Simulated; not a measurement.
**SiGeHF (singlet): one geometry, many settings at distance Ge2–Si3 = 1.848 Å**

Aim: run SiGeHF (singlet) at one geometry under a spread of methods and options, and see what each costs and gives.

Method: the settings change from run to run; program: unnamed code, Gaussian basis.

50 further runs of the same task are left out: 2 for a mislabelled method, 1 for a known fault of the program, 44 that didn't finish, 3 set aside as unsound or not needed.

## 1. The geometry

The geometry derives from a PBE0/def2-TZVP stationary point (not a proven minimum). One bond is set to the value named and the two fragments are kept rigid. No spin-orbit coupling is included. The filled d shell of Ge may be among the frozen orbitals whatever the setting's name suggests; the logs give the count.

4 atoms, charge 0, spin multiplicity 1.

Atoms are counted from 1 here; the program's logs count them from 0.

Bond lengths: F1–Si3 1.604 Å, Ge2–Si3 1.848 Å, Si3–H4 1.490 Å. Angles: F1–Si3–Ge2 127.1°, F1–Si3–H4 107.5°, Ge2–Si3–H4 125.4°.

## 2. CCSD on UHF/6-31G

Input file in.yaml:

```yaml
crystal:
  periodic: [false, false, false]
  atoms:
    - {symbol: F, position_ang: [0.000000, -0.628258, -2.115931]}
    - {symbol: Ge, position_ang: [0.000000, -0.015200, 0.915706]}
    - {symbol: Si, position_ang: [0.000000, 0.400468, -0.884940]}
    - {symbol: H, position_ang: [0.000000, 1.778571, -1.452071]}
basis:
  gaussian: {orbitals: 6-31G}
magnetization: {spin_polarized: true, initial_magnetization: 0}
correlation: {method: ccsd, electrons: outside_noble_gas, diis_vectors: 1}
scf: {omitted_lower_state_checks: [cluster_reference]}
```

The run is started by

```
dft run in.yaml --threads 1 --pin off --events-out ev --progress --plain --max-ram 2393MiB
```

What it wrote (excerpt; [...] marks lines left out):

```text
Functional definition: HF
  name "HF"
  cite "Fock, Z. Phys. 61, 126 (1930) doi:10.1007/BF01340294"
  parent pbe
[...]
497 factors; integrals over basis functions are off by at most 2.0e-4 eV
[...]
mean field -67042.62740304 eV, -2463.7711139368 hartree, gradient 3.0e-6 eV, S^2 0.455875; 13 other end points of the search recorded, 0 dependent functions left out
20 core orbitals not correlated: weight in the atoms' cores, before any rotation towards them, 0.996 or more for the frozen orbitals, at most 0.002 for the correlated occupied ones
reference -67042.62740304 eV, -2463.7711139368 hartree; 8, 8 occupied and 25, 25 virtual orbitals, 497 factors
second order -5.51089038 eV of doubles, -0.00000000 eV of singles
cycle   1  -5.70968273 eV  change   -2.0e-1 eV  update   8.7e-2
[...]
cycle 128  -6.12505200 eV  change   -1.6e-6 eV  update   4.3e-6
Total energy: -67048.75245505 eV, -2463.9962054462 hartree
Checks for a lower state left out: cluster_reference
```

Run time: 7.5 s. Hardware: 1 thread of Arm Neoverse V1, shared host.

From the report: ⟨S²⟩ of the determinant 0.456 (pure singlet: 0.00); correlation -6.1251 eV; T1 0.065; largest double amplitude 0.13.

## 3. CCSD(T) on RHF/STO-3G

Input file in.yaml:

```yaml
crystal:
  periodic: [false, false, false]
  atoms:
    - {symbol: F, position_ang: [0.000000, -0.628258, -2.115931]}
    - {symbol: Ge, position_ang: [0.000000, -0.015200, 0.915706]}
    - {symbol: Si, position_ang: [0.000000, 0.400468, -0.884940]}
    - {symbol: H, position_ang: [0.000000, 1.778571, -1.452071]}
basis:
  gaussian: {orbitals: STO-3G}
magnetization: {spin_polarized: false}
correlation: {method: ccsd_t, electrons: valence, diis_vectors: 12}
```

Same command.

What it wrote (excerpt; [...] marks lines left out):

```text
Functional definition: HF
  name "HF"
  cite "Fock, Z. Phys. 61, 126 (1930) doi:10.1007/BF01340294"
  parent pbe
[...]
355 factors; integrals over basis functions are off by at most 4.4e-5 eV
[...]
mean field -66281.94520424 eV, -2435.8165587396 hartree, gradient 1.4e-6 eV, S^2 0.000000; 0 other end points of the search recorded, 0 dependent functions left out; unrestricted orbitals would lower it
15 core orbitals not correlated: weight in the atoms' cores, before any rotation towards them, 0.999 or more for the frozen orbitals, at most 0.000 for the correlated occupied ones
reference -66281.94520424 eV, -2435.8165587396 hartree; 13, 13 occupied and 5, 5 virtual orbitals, 355 factors
second order -2.26514326 eV of doubles, -0.00000000 eV of singles
cycle   1  -2.68576067 eV  change   -4.2e-1 eV  update   8.8e-2
[...]
cycle  11  -3.03092105 eV  change    2.5e-5 eV  update   2.8e-5
perturbative correction -0.09845476 eV, -0.0036181457 hartree
Total energy: -66285.07458004 eV, -2435.9315611793 hartree
```

Wall time 0.51 s (1 thread of Arm Neoverse V1, shared host).

From the report: correlation -3.1294 eV; T1 0.011; largest double amplitude 0.17.

## 4. CCSD/6-31G

in.yaml, as its differences from that of step 3:

```diff
@@ -8,4 +8,5 @@
 basis:
-  gaussian: {orbitals: STO-3G}
-magnetization: {spin_polarized: false}
-correlation: {method: ccsd_t, electrons: valence, diis_vectors: 12}
+  gaussian: {orbitals: 6-31G, point_charges: [{charge: -1.00, position_ang: [3.219, -0.734, 0.844]}]}
+magnetization: {spin_polarized: true, initial_magnetization: 0}
+hamiltonian: {xc: {name: B3LYP}}
+correlation: {method: ccsd, electrons: outside_noble_gas}
```

Same command.

What it wrote (excerpt; [...] marks lines left out):

```text
Functional definition: B3LYP
  name "B3LYP"
  cite "Stephens, Devlin, Chabalowski & Frisch, J. Phys. Chem. 98, 11623 (1994) doi:10.1021/j100096a001"
  cite "Becke, Phys. Rev. A 38, 3098 (1988) doi:10.1103/PhysRevA.38.3098"
  cite "Lee, Yang & Parr, Phys. Rev. B 37, 785 (1988) doi:10.1103/PhysRevB.37.785"
  cite "Vosko, Wilk & Nusair, Can. J. Phys. 58, 1200 (1980) doi:10.1139/p80-159"
[...]
497 factors; integrals over basis functions are off by at most 2.0e-4 eV
[...]
mean field -67115.93397501 eV, -2466.4650807676 hartree, gradient 1.9e-6 eV, S^2 0.280547; 8 other end points of the search recorded, 0 dependent functions left out
20 core orbitals not correlated: weight in the atoms' cores, before any rotation towards them, 0.982 or more for the frozen orbitals, at most 0.030 for the correlated occupied ones
reference -67042.36110069 eV, -2463.7613275058 hartree; 8, 8 occupied and 25, 25 virtual orbitals, 497 factors
second order -5.95879813 eV of doubles, -0.35546546 eV of singles
cycle   1  -6.15637586 eV  change    1.4e-1 eV  update   9.9e-2
[...]
cycle  24  -6.56994217 eV  change   -2.5e-6 eV  update   1.1e-5
Total energy: -67048.93104286 eV, -2464.0027684272 hartree
```

Run time: 10 s. Hardware: 1 thread of Arm Neoverse V1, shared host.

From the report: ⟨S²⟩ of the determinant 0.281 (pure singlet: 0.00); correlation -6.5699 eV; T1 0.067; largest double amplitude 0.13. The orbitals are Kohn-Sham ones, so correlation energy and T1 don't compare with those on Hartree-Fock orbitals.

## 5. CCSDTQ on RHF/STO-3G

Input file in.yaml:

```yaml
crystal:
  periodic: [false, false, false]
  atoms:
    - {symbol: F, position_ang: [0.000000, -0.628258, -2.115931]}
    - {symbol: Ge, position_ang: [0.000000, -0.015200, 0.915706]}
    - {symbol: Si, position_ang: [0.000000, 0.400468, -0.884940]}
    - {symbol: H, position_ang: [0.000000, 1.778571, -1.452071]}
basis:
  gaussian: {orbitals: STO-3G}
magnetization: {spin_polarized: false}
correlation: {method: ccsdtq, electrons: outside_noble_gas}
```

Same command.

What it wrote (excerpt; [...] marks lines left out):

```text
Functional definition: HF
  name "HF"
  cite "Fock, Z. Phys. 61, 126 (1930) doi:10.1007/BF01340294"
  parent pbe
[...]
506 factors; integrals over basis functions are off by at most 4.4e-8 eV
[...]
mean field -66281.94539393 eV, -2435.8165657108 hartree, gradient 1.6e-6 eV, S^2 0.000000; 0 other end points of the search recorded, 0 dependent functions left out; unrestricted orbitals would lower it
20 core orbitals not correlated, not the lowest: weight in the atoms' cores, before any rotation towards them, 0.907 or more for the frozen orbitals, at most 0.064 for the correlated occupied ones
reference -66281.94539393 eV, -2435.8165657108 hartree; 8, 8 occupied and 5, 5 virtual orbitals, 506 factors
second order -2.16797035 eV of doubles, -0.00000000 eV of singles
cycle   1  -2.60392946 eV  change   -4.4e-1 eV  update   9.4e-2
[...]
cycle  24  -3.06228739 eV  change    7.1e-7 eV  update   1.5e-6
Total energy: -66285.00768133 eV, -2435.9291026968 hartree
```

Wall time 10 s (1 thread of Arm Neoverse V1, shared host).

From the report: correlation -3.0623 eV; T1 0.014; largest double amplitude 0.17.

## 6. MP2 on UHF/cc-pVDZ

in.yaml, as its differences from that of step 5:

```diff
@@ -8,4 +8,6 @@
 basis:
-  gaussian: {orbitals: STO-3G}
-magnetization: {spin_polarized: false}
-correlation: {method: ccsdtq, electrons: outside_noble_gas}
+  gaussian: {orbitals: cc-pVDZ}
+magnetization: {spin_polarized: true, initial_magnetization: 0}
+correlation: {method: mp2, electrons: outside_noble_gas}
+scf: {lower_state_search: off}
+output: {forces: true}
```

The command is unchanged.

What it wrote (excerpt; [...] marks lines left out):

```text
Functional definition: HF
  name "HF"
  cite "Fock, Z. Phys. 61, 126 (1930) doi:10.1007/BF01340294"
  parent pbe
[...]
685 factors; integrals over basis functions are off by at most 1.1e-3 eV
[...]
mean field -67053.75099378 eV, -2464.1798983567 hartree, gradient 2.8e-6 eV, S^2 0.572901; 2 other end points of the search recorded, 0 dependent functions left out
20 core orbitals not correlated: weight in the atoms' cores, before any rotation towards them, 0.998 or more for the frozen orbitals, at most 0.001 for the correlated occupied ones
reference -67053.75099378 eV, -2464.1798983567 hartree; 8, 8 occupied and 36, 36 virtual orbitals, 685 factors
second order -8.87459133 eV of doubles, -0.00000000 eV of singles
[...]
WARN: the results are in doubt because the forces break the atoms' symmetry
Total energy: -67062.62558511 eV, -2464.5060335726 hartree
Atom 0 at     0.000000    -0.628258    -2.115931 Å, force    -0.100774    -1.251210    -1.733336 eV/Å
Atom 1 at     0.000000    -0.015200     0.915706 Å, force    -0.102305    -3.201389    14.908417 eV/Å
Atom 2 at     0.000000     0.400468    -0.884940 Å, force     0.309161     4.362744   -13.275598 eV/Å
Atom 3 at     0.000000     1.778571    -1.452071 Å, force    -0.106083     0.089855     0.100517 eV/Å
Dipole moment:     0.016574     0.160472    -0.079970 e Å
In doubt: the forces break the atoms' symmetry
Checks for a lower state left out: starts, cluster_reference, orbital_swaps, neighbouring_geometries, increment
```

Run time: 6 s. Hardware: 1 thread of Arm Neoverse V1, shared host.

From the report: ⟨S²⟩ of the determinant 0.573 (pure singlet: 0.00). The determinant is far from a pure spin state, so its energy mixes those of several spin states (harmless only where they are near-degenerate, as at dissociation). The program marks this result as in doubt; its last lines say why.

## 7. CCSD on RHF/cc-pVDZ

in.yaml, as its differences from that of step 6:

```diff
@@ -9,5 +9,4 @@
   gaussian: {orbitals: cc-pVDZ}
-magnetization: {spin_polarized: true, initial_magnetization: 0}
-correlation: {method: mp2, electrons: outside_noble_gas}
-scf: {lower_state_search: off}
-output: {forces: true}
+magnetization: {spin_polarized: false}
+correlation: {method: ccsd, electrons: outside_noble_gas}
+accuracy: high
```

The command is unchanged.

What it wrote (excerpt; [...] marks lines left out):

```text
Functional definition: HF
  name "HF"
  cite "Fock, Z. Phys. 61, 126 (1930) doi:10.1007/BF01340294"
  parent pbe
[...]
1308 factors; integrals over basis functions are off by at most 4.5e-9 eV
[...]
mean field -67053.59791216 eV, -2464.1742727109 hartree, gradient 1.9e-8 eV, S^2 0.000000; 1 other end points of the search recorded, 0 dependent functions left out; unrestricted orbitals would lower it
determinant -67053.59791216 eV, -2464.1742727109 hartree, with singles and doubles -67063.57675945 eV, -2464.5409885850 hartree
determinant -67050.98996399 eV, -2464.0784323834 hartree, with singles and doubles -67061.03749368 eV, -2464.4476722890 hartree
20 core orbitals not correlated: weight in the atoms' cores, before any rotation towards them, 0.999 or more for the frozen orbitals, at most 0.001 for the correlated occupied ones
reference -67053.59791216 eV, -2464.1742727109 hartree; 8, 8 occupied and 36, 36 virtual orbitals, 1308 factors
second order -9.11841487 eV of doubles, -0.00000000 eV of singles
cycle   1  -9.98001972 eV  change   -1.2e-3 eV  update   1.4e-3
[...]
cycle  25  -9.97997240 eV  change  -7.6e-11 eV  update   1.4e-9
Total energy: -67063.57788456 eV, -2464.5410299319 hartree
```

Wall time 4.6 s (1 thread of Arm Neoverse V1, shared host).

From the report: correlation -9.9800 eV; T1 0.016; largest double amplitude 0.10.

## 8. CCSD(T) on UHF/cc-pVDZ

in.yaml, as its differences from that of step 7:

```diff
@@ -9,4 +9,4 @@
   gaussian: {orbitals: cc-pVDZ}
-magnetization: {spin_polarized: false}
-correlation: {method: ccsd, electrons: outside_noble_gas}
-accuracy: high
+magnetization: {spin_polarized: true, initial_magnetization: 0}
+correlation: {method: ccsd_t, electrons: outside_noble_gas}
+scf: {lower_state_search: light}
```

The command is unchanged.

What it wrote (excerpt; [...] marks lines left out):

```text
Functional definition: HF
  name "HF"
  cite "Fock, Z. Phys. 61, 126 (1930) doi:10.1007/BF01340294"
  parent pbe
[...]
685 factors; integrals over basis functions are off by at most 1.1e-3 eV
[...]
mean field -67053.75099378 eV, -2464.1798983567 hartree, gradient 2.8e-6 eV, S^2 0.572901; 21 other end points of the search recorded, 0 dependent functions left out
determinant -67053.75099378 eV, -2464.1798983567 hartree, with singles and doubles -67063.47922599 eV, -2464.5374042961 hartree
determinant -67053.74817576 eV, -2464.1797947963 hartree, with singles and doubles -67063.47099832 eV, -2464.5371019351 hartree
determinant -67053.73916923 eV, -2464.1794638123 hartree, with singles and doubles -67063.49570584 eV, -2464.5380099195 hartree
determinant -67053.51343223 eV, -2464.1711681306 hartree, with singles and doubles -67063.03855304 eV, -2464.5212098641 hartree
[...]
determinant -67053.74817576 eV, -2464.1797947963 hartree, with singles and doubles -67063.55384767 eV, -2464.5401465926 hartree
determinant -67053.73916923 eV, -2464.1794638123 hartree, with singles and doubles -67063.56158281 eV, -2464.5404308537 hartree
determinant -67053.51343223 eV, -2464.1711681306 hartree, with singles and doubles -67063.05077368 eV, -2464.5216589644 hartree
determinant -67053.59773699 eV, -2464.1742662734 hartree, with singles and doubles -67063.57695467 eV, -2464.5409957589 hartree
20 core orbitals not correlated: weight in the atoms' cores, before any rotation towards them, 0.998 or more for the frozen orbitals, at most 0.001 for the correlated occupied ones
reference -67053.75099378 eV, -2464.1798983567 hartree; 8, 8 occupied and 36, 36 virtual orbitals, 685 factors
second order -8.87459133 eV of doubles, -0.00000000 eV of singles
cycle   1  -9.80501548 eV  change   -2.7e-8 eV  update   7.2e-6
perturbative correction -0.25338549 eV, -0.0093117449 hartree
Total energy: -67063.80939476 eV, -2464.5495377746 hartree
```

Wall time 50 s (1 thread of Arm Neoverse V1, shared host).

From the report: ⟨S²⟩ of the determinant 0.573 (pure singlet: 0.00); correlation -10.0584 eV; T1 0.075; largest double amplitude 0.10. The determinant is far from a pure spin state, so its energy mixes those of several spin states (harmless only where they are near-degenerate, as at dissociation).

## 9. MP2 on UHF/cc-pVDZ

in.yaml, as its differences from that of step 8:

```diff
@@ -10,3 +10,2 @@
 magnetization: {spin_polarized: true, initial_magnetization: 0}
-correlation: {method: ccsd_t, electrons: outside_noble_gas}
-scf: {lower_state_search: light}
+correlation: {method: mp2, electrons: valence}
```

Same command.

What it wrote (excerpt; [...] marks lines left out):

```text
Functional definition: HF
  name "HF"
  cite "Fock, Z. Phys. 61, 126 (1930) doi:10.1007/BF01340294"
  parent pbe
[...]
685 factors; integrals over basis functions are off by at most 1.1e-3 eV
[...]
mean field -67053.75099378 eV, -2464.1798983567 hartree, gradient 2.8e-6 eV, S^2 0.572901; 16 other end points of the search recorded, 0 dependent functions left out
15 core orbitals not correlated: weight in the atoms' cores, before any rotation towards them, 1.000 or more for the frozen orbitals, at most 0.000 for the correlated occupied ones
reference -67053.75099378 eV, -2464.1798983567 hartree; 13, 13 occupied and 36, 36 virtual orbitals, 685 factors
second order -9.40661525 eV of doubles, -0.00000000 eV of singles
Total energy: -67063.15760904 eV, -2464.5255850912 hartree
```

Wall time 14 s (1 thread of Arm Neoverse V1, shared host).

From the report: ⟨S²⟩ of the determinant 0.573 (pure singlet: 0.00). The determinant is far from a pure spin state, so its energy mixes those of several spin states (harmless only where they are near-degenerate, as at dissociation).

## 10. BCCD on UHF/STO-3G

in.yaml, as its differences from that of step 9:

```diff
@@ -8,4 +8,5 @@
 basis:
-  gaussian: {orbitals: cc-pVDZ}
+  gaussian: {orbitals: STO-3G, point_charges: [{charge: 1.00, position_ang: [4.713, 0.847, 0.551]}]}
 magnetization: {spin_polarized: true, initial_magnetization: 0}
-correlation: {method: mp2, electrons: valence}
+correlation: {method: bccd, electrons: all}
+output: {forces: true}
```

Same command.

What it wrote (excerpt; [...] marks lines left out):

```text
Functional definition: HF
  name "HF"
  cite "Fock, Z. Phys. 61, 126 (1930) doi:10.1007/BF01340294"
  parent pbe
[...]
355 factors; integrals over basis functions are off by at most 4.4e-5 eV
[...]
mean field -66282.02615930 eV, -2435.8195337835 hartree, gradient 4.7e-6 eV, S^2 0.424931; 12 other end points of the search recorded, 0 dependent functions left out
determinant -66282.02615930 eV, -2435.8195337835 hartree, with singles and doubles -66284.98741668 eV, -2435.9283579850 hartree
determinant -66281.35036076 eV, -2435.7946986452 hartree, with singles and doubles -66283.95064674 eV, -2435.8902573924 hartree
determinant -66280.54654336 eV, -2435.7651589005 hartree, with singles and doubles -66284.01188650 eV, -2435.8925079121 hartree
determinant -66278.74527354 eV, -2435.6989634557 hartree, with singles and doubles -66281.49190279 eV, -2435.7999002187 hartree
reference -66282.02615930 eV, -2435.8195337835 hartree; 28, 28 occupied and 5, 5 virtual orbitals, 355 factors
second order -2.25602698 eV of doubles, -0.00000000 eV of singles
cycle   1  -2.96738582 eV  change   -6.1e-3 eV  update   1.7e-2
[...]
cycle  33  -3.02019277 eV  change    3.0e-8 eV  update   2.7e-7
[...]
Total energy: -66285.04635207 eV, -2435.9305238205 hartree
Atom 0 at     0.000000    -0.628258    -2.115931 Å, force     0.033407    -1.545074    -2.041638 eV/Å
Atom 1 at     0.000000    -0.015200     0.915706 Å, force     0.123274    -1.810332     8.930396 eV/Å
Atom 2 at     0.000000     0.400468    -0.884940 Å, force    -0.158565     3.918665    -7.305052 eV/Å
Atom 3 at     0.000000     1.778571    -1.452071 Å, force     0.004987    -0.546258     0.379466 eV/Å
Dipole moment:    -0.068261     0.085361    -0.115661 e Å
```

Run time: 22 s. Hardware: 1 thread of Arm Neoverse V1, shared host.

From the report: ⟨S²⟩ of the determinant 0.425 (pure singlet: 0.00); correlation -3.0202 eV; largest double amplitude 0.16.

## 11. All runs side by side

 † marks a result that the program doubts.

```tsv
level	correlated	functions	energy (eV)	time
CCSD on UHF/6-31G	outside noble gas	53	-67048.7525	7.5 s
CCSD(T) on RHF/STO-3G	valence	33	-66285.0746	0.51 s
CCSD/6-31G (beside a point charge, on B3LYP orbitals)	outside noble gas	53	-67048.9310	10 s
CCSDTQ on RHF/STO-3G	outside noble gas	33	-66285.0077	10 s
MP2 on UHF/cc-pVDZ †	outside noble gas	64	-67062.6256	6 s
CCSD on RHF/cc-pVDZ	outside noble gas	64	-67063.5779	4.6 s
CCSD(T) on UHF/cc-pVDZ	outside noble gas	64	-67063.8094	50 s
MP2 on UHF/cc-pVDZ	valence	64	-67063.1576	14 s
BCCD on UHF/STO-3G (beside a point charge)	all	33	-66285.0464	22 s
```

## 12. Results

| quantity | value |
| --- | --- |
| runs | 9 |
| quickest | CCSD(T) on RHF/STO-3G, 0.51 s |
| slowest | CCSD(T) on UHF/cc-pVDZ, 50 s |

In words: Total energies in different bases, with other cores or another treatment of relativity can't be set against each other. CCSD(T) on UHF/cc-pVDZ took 98 times as long as CCSD(T) on RHF/STO-3G; the jobs differ in more than the method.
